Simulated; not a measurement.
# ZrCl4: properties of a relaxed candidate, part 2 of 3

The task, for ZrCl4: see whether it has a gap, which orbitals make up the states near it and how charge is shared, tighten the relaxation, test it by its phonons and get the carriers' masses.

DFT PBE, scalar-relativistic, plane waves, PAW. Earlier steps stand in the parts before.

**3. A stricter relaxation, on the response runs' mesh and smearing**

input.yaml reads:

```yaml
crystal:
  lattice:
    - [6.9371918827, 0.0, 0.1805725908]
    - [0.0, 8.1584529009, 0.0]
    - [-2.0873847678, 0.0, 6.0079484671]
  atoms:
    - { symbol: Zr, position: [0.0, 0.1517158229, 0.25] }
    - { symbol: Zr, position: [0.0, 0.8482841771, 0.75] }
    - { symbol: Cl, position: [0.206922926, 0.0976903813, 0.9945080108] }
    - { symbol: Cl, position: [0.793077074, 0.0976903813, 0.5054919892] }
    - { symbol: Cl, position: [0.793077074, 0.9023096187, 0.0054919892] }
    - { symbol: Cl, position: [0.206922926, 0.9023096187, 0.4945080108] }
    - { symbol: Cl, position: [0.76408719, 0.3353715773, 0.0348001413] }
    - { symbol: Cl, position: [0.23591281, 0.3353715773, 0.4651998587] }
    - { symbol: Cl, position: [0.23591281, 0.6646284227, 0.9651998587] }
    - { symbol: Cl, position: [0.76408719, 0.6646284227, 0.5348001413] }
basis:
  ecutwfc: 420
kpoints:
  mp_grid: { grid: [4, 4, 4] }
hamiltonian:
  xc: pbe
scf:
  occupations: { method: fixed }
output:
  forces: true
  stress: true
  eigenvalues: true
relax:
  adjacent_minimum: "off"
  f_tol: 0.001
  max_steps: 60
  cell: { stress_tol: 0.01 }
```

Started as:

```bash
$ dft run input.yaml --threads 1 --pin off --max-ram 2560MiB --backend cpu --events-out ev --progress --plain --runs-dir out
```

Log:

```text
Warning: RAYON_NUM_THREADS=1 ignored (pool sized by the plan → 1); use --threads N
[... 9 set-up lines as earlier in the session ...]
Crystal: 10 atoms, lattice volume = 343.105 Å³
Basis set: ecut = 420 eV, 6711 PW (Γ), exchange–correlation on 96×120×90 points (8 copies of the dense FFT grid, shifted against one another)
Bands: 50, of which v1, the nominal top of the filled ones, is band 40 counted from 1 (39 counted from 0)
[... 2 set-up lines as earlier in the session ...]
k-points: 30 of 64
[... 8 set-up lines as earlier in the session ...]
SCF iter   1: F=—  HF=-17021.899134 eV  |F-HF|=—  |Δ(HF+E_count)|=         —  Δρ=1.11e-3  dr2=2.81e-3  ethr=1.77e-3  ⟨swp⟩=4.4  Hψ=5283  notcnv=0  defer=130
preconditioner: auto → Resta (q_TF=auto, 2.140 Å⁻¹)  ε∞=4.1  [insulator: Δε(μ)=3.720 eV  Ē_g=9.039 eV  n_scr=56 (ndim 8)  ℏωp=16.0 eV  f_vac=0.243  ε∞_Penn≈4.1]
SCF iter   2: F=—  HF=-17021.898211 eV  |F-HF|=—  |Δ(HF+E_count)|=   9.23e-4  Δρ=6.23e-4  dr2=8.49e-4  ethr=3.51e-6  ⟨swp⟩=2.0  Hψ=2995  notcnv=0  defer=239
SCF iter   3: F=—  HF=-17021.898833 eV  |F-HF|=—  |Δ(HF+E_count)|=   6.22e-4  Δρ=1.97e-4  dr2=3.87e-4  ethr=1.06e-6  ⟨swp⟩=2.0  Hψ=2400  notcnv=0  defer=240
SCF iter   4: F=—  HF=-17021.898792 eV  |F-HF|=—  |Δ(HF+E_count)|=   4.15e-5  Δρ=6.02e-5  dr2=2.35e-5  ethr=4.84e-7  ⟨swp⟩=2.0  Hψ=1670  notcnv=0  defer=120
SCF iter   5: F=—  HF=-17021.898797 eV  |F-HF|=—  |Δ(HF+E_count)|=   5.28e-6  Δρ=2.04e-5  dr2=2.99e-6  ethr=2.94e-8  ⟨swp⟩=2.0  Hψ=2100  notcnv=0  defer=120
SCF iter   6: F=—  HF=-17021.898798 eV  |F-HF|=—  |Δ(HF+E_count)|=   7.61e-7  Δρ=8.08e-6  dr2=3.69e-7  ethr=3.74e-9  ⟨swp⟩=2.0  Hψ=2087  notcnv=0  defer=120
SCF iter   7: F=-17021.898798 eV  HF=-17021.898798 eV  |F-HF|=3.91e-9  |Δ(HF+E_count)|=   9.55e-8  Δρ=2.30e-6  dr2=3.10e-8  ethr=1.25e-10  ⟨swp⟩=11.7  Hψ=6994  notcnv=0
SCF 1 converged in 7 iterations: F = -17021.898798 eV  dr2 = 3.10e-8
relax step   1: F+E_penalty+E_count = -17021.89879765 eV  Δ(F+E_penalty+E_count) = +0.000e0 eV  max|allowed force component| = 4.709e-3 eV/Å  Δτ_max = 0.0000 Å  P = +0.032 GPa  Ω = 343.105 Å³  (7 SCF iters, dr2 threshold 1.00e-7 eV, accepted)
Crystal: 10 atoms, lattice volume = 345.095 Å³
Basis set: ecut = 420 eV, 6729 PW (Γ), exchange–correlation on 96×120×90 points (8 copies of the dense FFT grid, shifted against one another)
Initial density: handed on by an earlier stage of this run
Initial wavefunctions: those handed on with the density
iter 1 solved again at ethr=1.27e-6 eV; its pass at ethr=3.10e-3 eV (dr2=1.02e-3 eV) is discarded
SCF iter   1: F=—  HF=-17021.899587 eV  |F-HF|=—  |Δ(HF+E_count)|=         —  Δρ=4.46e-4  dr2=9.77e-4  ethr=1.27e-6  ⟨swp⟩=2.0  Hψ=5393  notcnv=0  defer=202
preconditioner: auto → Resta (q_TF=auto, 2.138 Å⁻¹)  ε∞=4.1  [insulator: Δε(μ)=3.719 eV  Ē_g=9.031 eV  n_scr=56 (ndim 8)  ℏωp=16.0 eV  f_vac=0.247  ε∞_Penn≈4.1]
SCF iter   2: F=—  HF=-17021.899354 eV  |F-HF|=—  |Δ(HF+E_count)|=   2.33e-4  Δρ=2.01e-4  dr2=1.50e-4  ethr=1.22e-6  ⟨swp⟩=2.0  Hψ=1969  notcnv=0  defer=200
SCF iter   3: F=—  HF=-17021.899322 eV  |F-HF|=—  |Δ(HF+E_count)|=   3.16e-5  Δρ=6.14e-5  dr2=2.27e-5  ethr=1.87e-7  ⟨swp⟩=2.0  Hψ=2220  notcnv=0  defer=120
SCF iter   4: F=—  HF=-17021.899307 eV  |F-HF|=—  |Δ(HF+E_count)|=   1.55e-5  Δρ=2.53e-5  dr2=3.36e-6  ethr=2.83e-8  ⟨swp⟩=2.3  Hψ=2026  notcnv=0  defer=120
SCF iter   5: F=—  HF=-17021.899319 eV  |F-HF|=—  |Δ(HF+E_count)|=   1.18e-5  Δρ=5.56e-6  dr2=2.61e-7  ethr=4.20e-9  ⟨swp⟩=2.5  Hψ=2232  notcnv=0  defer=120
SCF iter   6: F=—  HF=-17021.899319 eV  |F-HF|=—  |Δ(HF+E_count)|=   5.79e-8  Δρ=2.08e-6  dr2=2.87e-8  ethr=3.27e-10  ⟨swp⟩=2.0  Hψ=2073  notcnv=0  defer=120
SCF iter   7: F=-17021.899319 eV  HF=-17021.899319 eV  |F-HF|=6.91e-10  |Δ(HF+E_count)|=   6.85e-9  Δρ=5.11e-7  dr2=2.13e-9  ethr=6.16e-12  ⟨swp⟩=9.0  Hψ=6686  notcnv=0
SCF 2 converged in 7 iterations: F = -17021.899319 eV  dr2 = 2.13e-9
relax step   2: F+E_penalty+E_count = -17021.89931882 eV  Δ(F+E_penalty+E_count) = -5.212e-4 eV  max|allowed force component| = 3.654e-3 eV/Å  Δτ_max = 0.0095 Å  P = +0.046 GPa  Ω = 345.095 Å³  energy of the carried Pulay correction = -1.047e-4 eV  (7 SCF iters, dr2 threshold 4.93e-9 eV, accepted)
Crystal: 10 atoms, lattice volume = 353.913 Å³
Basis set: ecut = 420 eV, 6931 PW (Γ), exchange–correlation on 96×120×90 points (8 copies of the dense FFT grid, shifted against one another)
iter 1 solved again at ethr=2.46e-5 eV; its pass at ethr=3.10e-3 eV (dr2=1.97e-2 eV) is discarded
SCF iter   1: F=—  HF=-17021.905614 eV  |F-HF|=—  |Δ(HF+E_count)|=         —  Δρ=1.85e-3  dr2=1.96e-2  ethr=2.46e-5  ⟨swp⟩=2.0  Hψ=5590  notcnv=0  defer=238
preconditioner: auto → Resta (q_TF=auto, 2.129 Å⁻¹)  ε∞=4.0  [insulator: Δε(μ)=3.740 eV  Ē_g=9.045 eV  n_scr=56 (ndim 8)  ℏωp=15.8 eV  f_vac=0.268  ε∞_Penn≈4.0]
SCF iter   2: F=—  HF=-17021.901008 eV  |F-HF|=—  |Δ(HF+E_count)|=   4.61e-3  Δρ=8.15e-4  dr2=2.73e-3  ethr=2.45e-5  ⟨swp⟩=2.0  Hψ=2079  notcnv=0  defer=239
SCF iter   3: F=—  HF=-17021.900450 eV  |F-HF|=—  |Δ(HF+E_count)|=   5.58e-4  Δρ=2.64e-4  dr2=4.43e-4  ethr=3.41e-6  ⟨swp⟩=2.0  Hψ=2238  notcnv=0  defer=239
SCF iter   4: F=—  HF=-17021.900403 eV  |F-HF|=—  |Δ(HF+E_count)|=   4.74e-5  Δρ=1.09e-4  dr2=6.56e-5  ethr=5.53e-7  ⟨swp⟩=2.1  Hψ=1762  notcnv=0  defer=120
SCF iter   5: F=—  HF=-17021.900389 eV  |F-HF|=—  |Δ(HF+E_count)|=   1.37e-5  Δρ=2.47e-5  dr2=4.22e-6  ethr=8.20e-8  ⟨swp⟩=2.0  Hψ=1942  notcnv=0  defer=120
SCF iter   6: F=—  HF=-17021.900395 eV  |F-HF|=—  |Δ(HF+E_count)|=   6.22e-6  Δρ=8.63e-6  dr2=5.00e-7  ethr=5.28e-9  ⟨swp⟩=2.0  Hψ=2075  notcnv=0  defer=120
SCF iter   7: F=—  HF=-17021.900395 eV  |F-HF|=—  |Δ(HF+E_count)|=   7.87e-8  Δρ=2.05e-6  dr2=3.49e-8  ethr=6.25e-10  ⟨swp⟩=2.0  Hψ=2090  notcnv=0  defer=120
SCF iter   8: F=-17021.900395 eV  HF=-17021.900395 eV  |F-HF|=1.20e-9  |Δ(HF+E_count)|=   1.46e-8  Δρ=7.04e-7  dr2=3.34e-9  ethr=1.47e-11  ⟨swp⟩=10.1  Hψ=6716  notcnv=0
SCF 3 converged in 8 iterations: F = -17021.900395 eV  dr2 = 3.34e-9
relax step   3: F+E_penalty+E_count = -17021.90039520 eV  Δ(F+E_penalty+E_count) = -1.076e-3 eV  max|allowed force component| = 2.005e-2 eV/Å  Δτ_max = 0.0381 Å  P = +0.014 GPa  Ω = 353.913 Å³  energy of the carried Pulay correction = -5.616e-4 eV  (8 SCF iters, dr2 threshold 1.18e-8 eV, accepted)
[... from here on, the SCF cycles and remarks between the steps are left out ...]
relax step   4: F+E_penalty+E_count = -17021.90050949 eV  Δ(F+E_penalty+E_count) = -1.143e-4 eV  max|allowed force component| = 6.439e-3 eV/Å  Δτ_max = 0.0118 Å  P = +0.005 GPa  Ω = 356.169 Å³  energy of the carried Pulay correction = -6.767e-4 eV  (7 SCF iters, dr2 threshold 2.51e-8 eV, accepted)
relax step   5: F+E_penalty+E_count = -17021.90051264 eV  Δ(F+E_penalty+E_count) = -3.152e-6 eV  max|allowed force component| = 5.671e-3 eV/Å  Δτ_max = 0.0051 Å  P = +0.000 GPa  Ω = 357.149 Å³  energy of the carried Pulay correction = -7.264e-4 eV  (7 SCF iters, dr2 threshold 2.78e-9 eV, accepted)
relax step   6: F+E_penalty+E_count = -17021.90053007 eV  Δ(F+E_penalty+E_count) = -1.743e-5 eV  max|allowed force component| = 1.239e-2 eV/Å  Δτ_max = 0.0034 Å  P = +0.028 GPa  Ω = 356.620 Å³  energy of the carried Pulay correction = -6.996e-4 eV  (6 SCF iters, dr2 threshold 2.01e-9 eV, rejected (line search))
relax step   7: F+E_penalty+E_count = -17021.90057772 eV  Δ(F+E_penalty+E_count) = -6.508e-5 eV  max|allowed force component| = 3.775e-3 eV/Å  Δτ_max = 0.0026 Å  P = -0.002 GPa  Ω = 356.940 Å³  energy of the carried Pulay correction = -7.158e-4 eV  (9 SCF iters, accepted)
relax step   8: F+E_penalty+E_count = -17021.90057688 eV  Δ(F+E_penalty+E_count) = +8.350e-7 eV  max|allowed force component| = 2.022e-2 eV/Å  Δτ_max = 0.0028 Å  P = +0.013 GPa  Ω = 356.586 Å³  energy of the carried Pulay correction = -6.978e-4 eV  (7 SCF iters, dr2 threshold 8.91e-10 eV, rejected (line search))
relax step   9: F+E_penalty+E_count = -17021.90059709 eV  Δ(F+E_penalty+E_count) = -1.938e-5 eV  max|allowed force component| = 5.662e-4 eV/Å  Δτ_max = 0.0013 Å  P = -0.000 GPa  Ω = 356.769 Å³  energy of the carried Pulay correction = -7.071e-4 eV  (9 SCF iters, accepted)
relax step  10: F+E_penalty+E_count = -17021.90060309 eV  Δ(F+E_penalty+E_count) = -5.999e-6 eV  max|allowed force component| = 1.314e-3 eV/Å  Δτ_max = 0.0008 Å  P = +0.002 GPa  Ω = 356.693 Å³  energy of the carried Pulay correction = -7.033e-4 eV  (8 SCF iters, accepted)
relax step  11: F+E_penalty+E_count = -17021.90060985 eV  Δ(F+E_penalty+E_count) = -6.756e-6 eV  max|allowed force component| = 1.867e-3 eV/Å  Δτ_max = 0.0013 Å  P = +0.001 GPa  Ω = 356.598 Å³  energy of the carried Pulay correction = -6.985e-4 eV  (7 SCF iters, dr2 threshold 1.08e-10 eV, accepted)
relax step  12: F+E_penalty+E_count = -17021.90062033 eV  Δ(F+E_penalty+E_count) = -1.048e-5 eV  max|allowed force component| = 2.158e-3 eV/Å  Δτ_max = 0.0030 Å  P = +0.001 GPa  Ω = 356.441 Å³  energy of the carried Pulay correction = -6.905e-4 eV  (7 SCF iters, dr2 threshold 2.18e-10 eV, accepted)
relax step  13: F+E_penalty+E_count = -17021.90062249 eV  Δ(F+E_penalty+E_count) = -2.163e-6 eV  max|allowed force component| = 6.448e-3 eV/Å  Δτ_max = 0.0017 Å  P = +0.007 GPa  Ω = 356.438 Å³  energy of the carried Pulay correction = -6.903e-4 eV  (6 SCF iters, dr2 threshold 2.91e-10 eV, accepted)
relax step  14: F+E_penalty+E_count = -17021.90062513 eV  Δ(F+E_penalty+E_count) = -2.636e-6 eV  max|allowed force component| = 1.435e-3 eV/Å  Δτ_max = 0.0019 Å  P = +0.004 GPa  Ω = 356.533 Å³  energy of the carried Pulay correction = -6.951e-4 eV  (6 SCF iters, dr2 threshold 2.60e-9 eV, accepted)
relax step  15: F+E_penalty+E_count = -17021.90062704 eV  Δ(F+E_penalty+E_count) = -1.910e-6 eV  max|allowed force component| = 3.600e-4 eV/Å  Δτ_max = 0.0013 Å  P = -0.000 GPa  Ω = 356.591 Å³  energy of the carried Pulay correction = -6.981e-4 eV  (7 SCF iters, dr2 threshold 1.29e-10 eV, accepted)
relax step  16: F+E_penalty+E_count = -17021.90063132 eV  Δ(F+E_penalty+E_count) = -4.279e-6 eV  max|allowed force component| = 1.446e-3 eV/Å  Δτ_max = 0.0036 Å  P = -0.002 GPa  Ω = 356.589 Å³  energy of the carried Pulay correction = -6.980e-4 eV  (8 SCF iters, accepted)
relax step  17: F+E_penalty+E_count = -17021.90063330 eV  Δ(F+E_penalty+E_count) = -1.982e-6 eV  max|allowed force component| = 1.048e-3 eV/Å  Δτ_max = 0.0036 Å  P = -0.002 GPa  Ω = 356.592 Å³  energy of the carried Pulay correction = -6.982e-4 eV  (7 SCF iters, dr2 threshold 1.31e-10 eV, accepted)
relax step  18: F+E_penalty+E_count = -17021.90063448 eV  Δ(F+E_penalty+E_count) = -1.180e-6 eV  max|allowed force component| = 4.128e-4 eV/Å  Δτ_max = 0.0016 Å  P = -0.001 GPa  Ω = 356.583 Å³  energy of the carried Pulay correction = -6.977e-4 eV  (7 SCF iters, dr2 threshold 6.86e-11 eV, accepted)
relax step  19: F+E_penalty+E_count = -17021.90063625 eV  Δ(F+E_penalty+E_count) = -1.773e-6 eV  max|allowed force component| = 1.194e-4 eV/Å  Δτ_max = 0.0010 Å  P = +0.000 GPa  Ω = 356.561 Å³  energy of the carried Pulay correction = -6.966e-4 eV  (8 SCF iters, accepted)
Initial wavefunctions: pseudopotential atomic-orbital guess (no wavefunctions were taken with the density)
iter 1 solved again at ethr=7.99e-8 eV; its pass at ethr=3.10e-3 eV (dr2=6.40e-5 eV) is discarded
SCF iter   1: F=—  HF=-17021.901436 eV  |F-HF|=—  |Δ(HF+E_count)|=         —  Δρ=3.66e-5  dr2=4.46e-7  ethr=7.99e-8  ⟨swp⟩=3.1  Hψ=9420  notcnv=0  defer=239
preconditioner: auto → Resta (q_TF=auto, 2.127 Å⁻¹)  ε∞=4.0  [insulator: Δε(μ)=3.732 eV  Ē_g=9.039 eV  n_scr=56 (ndim 8)  ℏωp=15.7 eV  f_vac=0.270  ε∞_Penn≈4.0]
SCF iter   2: F=—  HF=-17021.901503 eV  |F-HF|=—  |Δ(HF+E_count)|=   6.66e-5  Δρ=1.88e-5  dr2=1.15e-7  ethr=5.57e-10  ⟨swp⟩=2.0  Hψ=2356  notcnv=0  defer=121
SCF iter   3: F=—  HF=-17021.901528 eV  |F-HF|=—  |Δ(HF+E_count)|=   2.58e-5  Δρ=6.82e-7  dr2=5.27e-10  ethr=1.44e-10  ⟨swp⟩=2.0  Hψ=2580  notcnv=0  defer=121
SCF iter   4: F=—  HF=-17021.901528 eV  |F-HF|=—  |Δ(HF+E_count)|=   3.18e-9  Δρ=1.26e-7  dr2=2.32e-11  ethr=1.00e-12  ⟨swp⟩=2.0  Hψ=2506  notcnv=0  defer=121
SCF iter   5: F=—  HF=-17021.901528 eV  |F-HF|=—  |Δ(HF+E_count)|=  1.53e-10  Δρ=2.72e-8  dr2=4.74e-12  ethr=1.00e-12  ⟨swp⟩=13.6  Hψ=8518  notcnv=0
SCF iter   6: F=-17021.901528 eV  HF=-17021.901528 eV  |F-HF|=7.28e-12  |Δ(HF+E_count)|=  1.46e-11  Δρ=1.45e-8  dr2=1.80e-12  ethr=1.00e-12  ⟨swp⟩=5.0  Hψ=5940  notcnv=0
SCF 20 converged in 6 iterations: F = -17021.901528 eV  dr2 = 1.80e-12
relax step  20: F+E_penalty+E_count = -17021.90152835 eV  Δ(F+E_penalty+E_count) = -8.921e-4 eV  max|allowed force component| = 2.430e-4 eV/Å  Δτ_max = 0.0000 Å  P = +0.003 GPa  Ω = 356.561 Å³  stress off target by 3.59e-3 GPa  SCF on the basis re-selected at this cell (its energy is not comparable with the rows above)  (6 SCF iters)
basis re-selected at this cell: Δ(F+E_penalty+E_count) = -8.921e-4 eV, ΔP = +0.002 GPa vs the last step (what re-selecting the basis moved, of the pressure what is left beyond the Pulay correction that the steps carried, after the strain that the cell walked since its last selection, with what the two solves' SCF thresholds leave and, on support functions, any second-order correction that the steps lacked; it is no measure of the basis error at this ecutwfc). This SCF's stress stands 3.59e-3 GPa from its target on what of the cell is left free (relax.cell.stress_tol is 1.00e-2 GPa) and its largest allowed force component is 2.43e-4 eV/Å (relax.f_tol is 1.00e-3 eV/Å): within both
SCF converged after 6 iterations
Free energy (F): -17021.901528 eV
Harris-Foulkes:  -17021.901528 eV  (|F-HF|=7.28e-12)
Internal energy: -17021.901528 eV  (E = F + TS)
E sigma→0 (E₀):  -17021.901528 eV
Fermi energy:    -0.500742 eV
--- Per-component energies (eV) ---
  E_band       = -813.740845
  E_kinetic    = 1947.058632
  E_local      = -6256.999052  (includes V_loc(G=0)·N_el)
  E_nonlocal   = 382.286896
  E_hartree    = 2300.172093
  E_xc         = -1178.021701
  E_vxc        = -1354.410203  (∫ρ·V_xc dr)
  E_paw        = -11179.577082  (= ΣΔE_a)
  E_vpaw       = -132.022100  (= ΣTr[D̂ρ^β])
  E_aug_tail   = 0.000770  (compensation charges beyond the density's cutoff)
  E_ewald      = -3036.822084
  E_smearing   = -0.000000  (= −TS)
  E_closure    = -0.000000  (closes the sum)
  Σ components = -17021.901528   (vs F -17021.901528, Δ=0.00e0)
--- Forces (eV/Å), atoms counted from 1 ---
  atom   1  Zr    -0.00000000     0.00010274    -0.00000000
  atom   2  Zr     0.00000000    -0.00010274     0.00000000
  atom   3  Cl    -0.00007534    -0.00000252    -0.00008744
  atom   4  Cl     0.00007534    -0.00000252     0.00008744
  atom   5  Cl     0.00007534     0.00000252     0.00008744
  atom   6  Cl    -0.00007534     0.00000252    -0.00008744
  atom   7  Cl     0.00020598    -0.00007173     0.00024302
  atom   8  Cl    -0.00020598    -0.00007173    -0.00024302
  atom   9  Cl    -0.00020598     0.00007173    -0.00024302
  atom  10  Cl     0.00020598     0.00007173     0.00024302
  max |Σ_I F_I| component: 1.08e-19 eV/Å
--- Stress (GPa, compression-positive) ---
        0.002576       0.000000       0.001444
        0.000000       0.003510       0.000000
        0.001444       0.000000       0.001521
  P = ⅓ Tr σ = 0.0025 GPa (0.025 kbar)
--- Band table (eV; the first three rows and the last of 30) ---
  k-point 0: bands = ["-48.4993", "-48.4965", "-26.5666", "-26.5438", "-26.5406", "-26.5228", "-26.5177", "-26.5136", "-14.0970", "-13.6301", "-13.5518", "-13.5257", "-13.0856", "-13.0642", "-13.0036", "-12.9809", "-3.5998", "-3.3079", "-3.1223", "-3.0379", "-2.7854", "-2.6267", "-2.5878", "-2.1826", "-2.1711", "-2.0007", "-1.9490", "-1.8391", "-1.6707", "-1.3549", "-1.2963", "-1.1920", "-1.1443", "-1.0410", "-1.0359", "-0.9018", "-0.8608", "-0.8603", "-0.5369", "-0.5007", "3.2801", "3.3800", "3.4292", "3.6006", "3.6610", "3.7563", "5.2254", "5.5671", "5.6026", "5.8679"]
  k-point 1: bands = ["-48.4989", "-48.4969", "-26.5656", "-26.5518", "-26.5353", "-26.5249", "-26.5153", "-26.5122", "-14.0209", "-13.6516", "-13.6000", "-13.5443", "-13.0751", "-13.0598", "-13.0044", "-12.9908", "-3.4629", "-3.2410", "-3.1724", "-3.0332", "-2.9220", "-2.7776", "-2.4654", "-2.2186", "-2.1072", "-1.9458", "-1.8638", "-1.6867", "-1.6177", "-1.4578", "-1.3508", "-1.3422", "-1.2905", "-1.1860", "-0.9731", "-0.9316", "-0.7951", "-0.7263", "-0.5574", "-0.5464", "3.3165", "3.4023", "3.4312", "3.5575", "3.6120", "3.7546", "5.1882", "5.2967", "5.8303", "5.8499"]
  k-point 2: bands = ["-48.4979", "-48.4979", "-26.5609", "-26.5609", "-26.5297", "-26.5297", "-26.5121", "-26.5121", "-13.8335", "-13.8335", "-13.5812", "-13.5812", "-13.0598", "-13.0598", "-13.0028", "-13.0028", "-3.3709", "-3.3709", "-3.0688", "-3.0688", "-2.7389", "-2.7389", "-2.3160", "-2.3160", "-2.1152", "-2.1152", "-1.9064", "-1.9064", "-1.4825", "-1.4825", "-1.4256", "-1.4256", "-1.2188", "-1.2188", "-0.8799", "-0.8799", "-0.7648", "-0.7648", "-0.5715", "-0.5715", "3.3435", "3.3435", "3.4784", "3.4784", "3.6935", "3.6935", "5.1566", "5.1566", "5.8631", "5.8631"]
  k-point 29: bands = ["-48.4979", "-48.4979", "-26.5610", "-26.5610", "-26.5297", "-26.5297", "-26.5121", "-26.5121", "-13.8192", "-13.8192", "-13.5934", "-13.5934", "-13.0698", "-13.0698", "-12.9962", "-12.9962", "-3.3547", "-3.3547", "-3.1068", "-3.1068", "-2.6787", "-2.6787", "-2.2773", "-2.2773", "-2.0767", "-2.0767", "-1.9177", "-1.9177", "-1.6789", "-1.6789", "-1.3957", "-1.3957", "-1.2582", "-1.2582", "-0.8114", "-0.8114", "-0.7356", "-0.7356", "-0.5630", "-0.5630", "3.3542", "3.3542", "3.4535", "3.4535", "3.6659", "3.6659", "5.1979", "5.1979", "5.8628", "5.8628"]
--- Relaxed structure (19 steps of the walk, 17 accepted, 1 SCFs on fresh bases) ---
  F+E_penalty+E_count = -17021.90152835 eV   max|allowed force component| = 2.430e-4 eV/Å   (the final SCF, on the basis selected at the relaxed cell)
  cell:  # Å, volume = 356.5607 Å³
    - [7.01823696016046, -8.805383814396956e-19, 0.26945734561318324]
    - [-1.0576075067283668e-32, 8.337622386572706, -3.978361766081718e-17]
    - [-2.03498431462197, -2.9296966918155746e-17, 6.015318178028767]
  atoms:
    - { symbol: Zr, position: [0.0, 0.14891231069890734, 0.25] }
    - { symbol: Zr, position: [-2.7755575615628914e-17, 0.8510876893010928, 0.75] }
    - { symbol: Cl, position: [0.2035272051166746, 0.09529413755775258, 0.9900395699402751] }
    - { symbol: Cl, position: [0.7964727948833253, 0.09529413755775258, 0.509960430059725] }
    - { symbol: Cl, position: [0.7964727948833252, 0.9047058624422475, 0.009960430059724835] }
    - { symbol: Cl, position: [0.20352720511667455, 0.9047058624422475, 0.49003956994027503] }
    - { symbol: Cl, position: [0.7687885810051703, 0.3287144495091144, 0.039586245009756174] }
    - { symbol: Cl, position: [0.23121141899483005, 0.3287144495091144, 0.46041375499024373] }
    - { symbol: Cl, position: [0.23121141899483016, 0.6712855504908857, 0.9604137549902441] }
    - { symbol: Cl, position: [0.7687885810051703, 0.6712855504908857, 0.5395862450097562] }
```

Wall time 25 min (1 thread of AMD EPYC (Zen 3), shared host); peak memory 0.78 GiB.

Step by step:

```
step  E - E(step 1) (eV/cell)  largest force component (eV/Å)  pressure (GPa)  volume (Å³)
   1                   0.0000                          0.0047            0.03       343.11
   2                  -0.0005                          0.0037            0.05       345.10
   3                  -0.0016                          0.0201            0.01       353.91
   4                  -0.0017                          0.0064            0.00       356.17
   5                  -0.0017                          0.0057            0.00       357.15
   6                  -0.0017                          0.0124            0.03       356.62
   7                  -0.0018                          0.0038            0.00       356.94
   8                  -0.0018                          0.0202            0.01       356.59
   9                  -0.0018                          0.0006            0.00       356.77
  10                  -0.0018                          0.0013            0.00       356.69
  11                  -0.0018                          0.0019            0.00       356.60
  12                  -0.0018                          0.0022            0.00       356.44
  13                  -0.0018                          0.0064            0.01       356.44
  14                  -0.0018                          0.0014            0.00       356.53
  15                  -0.0018                          0.0004            0.00       356.59
  16                  -0.0018                          0.0014            0.00       356.59
  17                  -0.0018                          0.0010            0.00       356.59
  18                  -0.0018                          0.0004            0.00       356.58
  19                  -0.0018                          0.0001            0.00       356.56
  20                  -0.0027                          0.0002            0.00       356.56
```

Step 1 is the start. Step 20 repeats the geometry before it on a plane-wave basis chosen anew for that cell, so its energy need not be comparable with the rows above. Steps 6, 8 were tried and not accepted.

|  | before | after | change |
| --- | --- | --- | --- |
| a (Å) | 6.940 | 7.023 | +1.2 % |
| b (Å) | 8.158 | 8.338 | +2.2 % |
| c (Å) | 6.360 | 6.350 | -0.2 % |
| β (°) | 107.67 | 106.49 | -1.1 % |
| volume (Å³/atom) | 34.31 | 35.66 | +3.9 % |
| shortest distance (Å) | 2.332 | 2.332 | 0.0 % |
| space group (0.01 Å) | P2/c | P2/c | same |

The run keeps the 4 symmetry operations of the start, so it could not have lowered the symmetry.

(Part 2 of 3 ends here.)
